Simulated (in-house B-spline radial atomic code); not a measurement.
**Th²⁴⁺: excited configurations**

Wanted: excitation energies of Th²⁴⁺ as differences of total energies (ΔSCF).

Method: Dirac-Hartree-Fock, average of configuration, Fermi nucleus, basis-set limit. Code: in-house B-spline radial atomic code version 1.

## 1. What is computed

| Quantity | Value |
| --- | --- |
| element | thorium (Z = 90) |
| charge | +24 |
| electrons | 66 |
| configuration | [Kr] 4d10 4f14 5s2 5p4 |
| Hamiltonian | Dirac-Coulomb |
| nucleus | Fermi, rms radius 5.785 fm |

Outer shells as boxes (Hund's rule):

[Kr] 4d10 4f14 5s2 5p4
```
[Kr] core
4d [↑↓][↑↓][↑↓][↑↓][↑↓]
4f [↑↓][↑↓][↑↓][↑↓][↑↓][↑↓][↑↓]
5s [↑↓]
5p [↑↓][↑ ][↑ ]
```

The boxes draw the filling by Hund's rule, which heavy ions in jj coupling don't follow; these runs average over all states of the configuration.

The run's settings:

```ini
Z = 90
electrons = 66.0
configuration = [Kr] 4d10 4f14 5s2 5p4
hamiltonian = dirac
method = hf
spin_polarised = False
nucleus = fermi
rms_radius = 5.7848
mass_number = 232
atomic_mass = 232.038053606
speed_of_light = 137.035999084
```

From the earlier run of the reference: total energy -26286.181643 hartree. Levels, eight at most:

```
orbital  occupation  energy (eV)  <r> (bohr)
  4p3/2           4     -1556.63      0.3625
  4d3/2           4     -1300.66      0.3594
  4d5/2           6     -1261.13      0.3696
  4f5/2           6      -926.63      0.3571
  4f7/2           8      -916.53      0.3620
  5s1/2           2      -819.68      0.6589
  5p1/2     1.33333      -753.41      0.6763
  5p3/2     2.66667      -694.80      0.7305
```

## 2. Configuration [Kr] 4d9 4f13 5s2 5p4 6p1 6d1

Settings: those of step 1 with these lines changed.

```diff
@@ -2,3 +2,3 @@
 electrons = 66.0
-configuration = [Kr] 4d10 4f14 5s2 5p4
+configuration = [Kr] 4d9 4f13 5s2 5p4 6p1 6d1
 hamiltonian = dirac
```

Main fields of the result record, rounded:

```text
status: converged
scf [iteration, energy, orbital gradient]:
  - [1, -26046.4060223, 5.8]
  - [2, -26199.2766611, 2.78]
  - [3, -26230.2008098, 0.829]
  - [4, -26233.3030907, 0.253]
  - [5, -26233.5496671, 0.103]
  - [6, -26233.605102, 0.00392]
  - [7, -26233.6051322, 0.000295]
  - [8, -26233.6051323, 2.28e-05]
  - [9, -26233.6051323, 4.93e-07]
energy [hartree]: {"total": -26233.6051323, "kinetic": 31761.7565288, "nuclear": -65787.8624324, "coulomb": 8208.73492103, "exact_exchange": -416.234149747}
breit [hartree]: {"gaunt": 38.58, "retardation": -4.065546, "frequency_dependence": -0.9004795}
qed [hartree]: {"self_energy": 30.83814, "uehling": -7.435594, "wichmann_kroll": 0.3859388}
recoil [hartree]: 0.03595126
total_with_corrections [hartree]: -26176.1667286
orbitals [hartree, bohr; first row names the columns]:
  - ["name", "occ", "eps", "<r>"]
  - ["1s1/2", 2.0, -4083.3704, 0.014104]
  - ["2s1/2", 2.0, -783.33412, 0.058432]
  - ["2p1/2", 2.0, -754.72441, 0.047515]
  - ["2p3/2", 4.0, -628.36348, 0.057422]
  - ["3s1/2", 2.0, -217.25999, 0.15171]
  - ["3p1/2", 2.0, -204.33046, 0.14284]
  - ["3p3/2", 4.0, -174.98628, 0.16054]
  - ["3d3/2", 4.0, -154.51347, 0.13898]
  - ["3d5/2", 6.0, -148.53269, 0.14426]
  - ["4s1/2", 2.0, -73.143408, 0.32801]
  - ["4p1/2", 2.0, -67.249903, 0.32686]
  - ["4p3/2", 4.0, -59.395976, 0.35962]
  - ["4d3/2", 3.6, -50.057727, 0.35531]
  - ["4d5/2", 5.4, -48.572617, 0.36515]
  - ["4f5/2", 5.5714, -36.359334, 0.3499]
  - ["4f7/2", 7.4286, -35.975242, 0.35454]
  - ["5s1/2", 2.0, -31.434124, 0.64587]
  - ["5p1/2", 1.3333, -28.952505, 0.66092]
  - ["5p3/2", 2.6667, -26.664598, 0.71307]
  - ["6p1/2", 0.33333, -16.279916, 1.1465]
  - ["6p3/2", 0.66667, -15.360745, 1.216]
  - ["6d3/2", 0.4, -13.590573, 1.2933]
  - ["6d5/2", 0.6, -13.412305, 1.3118]
sum_r [bohr^k]: {"-1": 731.1001, "1": 20.27648, "2": 11.35041}
energy_minus_base [hartree]: 52.5765111
energy_minus_base_with_corrections [hartree]: 52.5595222
```

Run time: 0.84 s. Hardware: 1 thread, shared host.

energy_minus_base is the energy less that of the reference run.

## 3. [Kr] 4d9 4f14 5s2 5p3 7p2

Settings: those of step 2 with these lines changed.

```diff
@@ -2,3 +2,3 @@
 electrons = 66.0
-configuration = [Kr] 4d9 4f13 5s2 5p4 6p1 6d1
+configuration = [Kr] 4d9 4f14 5s2 5p3 7p2
 hamiltonian = dirac
```

Result record:

```text
status: converged
scf [iteration, energy, orbital gradient]:
  - [1, -26042.3550799, 5.58]
  - [2, -26197.0841758, 2.77]
  - [3, -26229.4817634, 0.825]
  - [4, -26232.7058886, 0.25]
  - [5, -26232.9566305, 0.103]
  - [6, -26233.0148925, 0.00393]
  - [7, -26233.0149241, 0.000281]
  - [8, -26233.0149243, 2.86e-05]
  - [9, -26233.0149243, 6.67e-07]
energy [hartree]: {"total": -26233.0149243, "kinetic": 31756.2252412, "nuclear": -65794.6316361, "coulomb": 8224.12046207, "exact_exchange": -418.728991455}
breit [hartree]: {"gaunt": 38.53949, "retardation": -4.058542, "frequency_dependence": -0.8983843}
qed [hartree]: {"self_energy": 30.82997, "uehling": -7.434683, "wichmann_kroll": 0.3858847}
recoil [hartree]: 0.03592266
total_with_corrections [hartree]: -26175.6152634
orbitals [hartree, bohr; first row names the columns]:
  - ["name", "occ", "eps", "<r>"]
  - ["1s1/2", 2.0, -4083.2537, 0.014104]
  - ["2s1/2", 2.0, -783.07376, 0.058427]
  - ["2p1/2", 2.0, -754.49089, 0.04751]
  - ["2p3/2", 4.0, -628.10181, 0.057416]
  - ["3s1/2", 2.0, -216.86568, 0.15171]
  - ["3p1/2", 2.0, -203.94203, 0.14284]
  - ["3p3/2", 4.0, -174.5966, 0.16056]
  - ["3d3/2", 4.0, -154.14419, 0.13899]
  - ["3d5/2", 6.0, -148.15978, 0.14428]
  - ["4s1/2", 2.0, -72.929626, 0.3288]
  - ["4p1/2", 2.0, -67.039407, 0.32779]
  - ["4p3/2", 4.0, -59.241094, 0.36078]
  - ["4d3/2", 3.6, -49.928059, 0.35676]
  - ["4d5/2", 5.4, -48.457488, 0.36674]
  - ["4f5/2", 6.0, -36.160557, 0.35261]
  - ["4f7/2", 8.0, -35.78232, 0.35737]
  - ["5s1/2", 2.0, -31.485643, 0.64866]
  - ["5p1/2", 1.0, -29.099445, 0.6639]
  - ["5p3/2", 2.0, -26.847353, 0.71587]
  - ["7p1/2", 0.66667, -10.698831, 1.741]
  - ["7p3/2", 1.3333, -10.206366, 1.8244]
sum_r [bohr^k]: {"-1": 731.1753, "1": 21.10454, "2": 14.72519}
energy_minus_base [hartree]: 53.1667191
energy_minus_base_with_corrections [hartree]: 53.1109874
```

It took 0.75 s on 1 thread, shared host.

## 4. Energies above the reference

| net move | configuration | energy above the reference (eV) | with Breit, QED, recoil (eV) | largest <r> (bohr) |
| --- | --- | --- | --- | --- |
| 4d, 4f → 6d, 6p | [Kr] 4d9 4f13 5s2 5p4 6p1 6d1 | 1430.68 | 1430.22 | 1.31 |
| 4d, 5p → 2×7p | [Kr] 4d9 4f14 5s2 5p3 7p2 | 1446.74 | 1445.22 | 1.82 |

**Reading.** The energies run from 1430.68 eV (4d, 4f → 6d, 6p) to 1446.74 eV (4d, 5p → 2×7p). Koopmans' estimate of the ionisation threshold is 694.80 eV; 2 configurations exceed it by over 2 % and could autoionise. Two partly filled shells share a symmetry and can mix in the average, which may lower the energy, for: 4d, 4f → 6d, 6p; 4d, 5p → 2×7p. These are averages over configurations, without correlation, not spectroscopic levels.
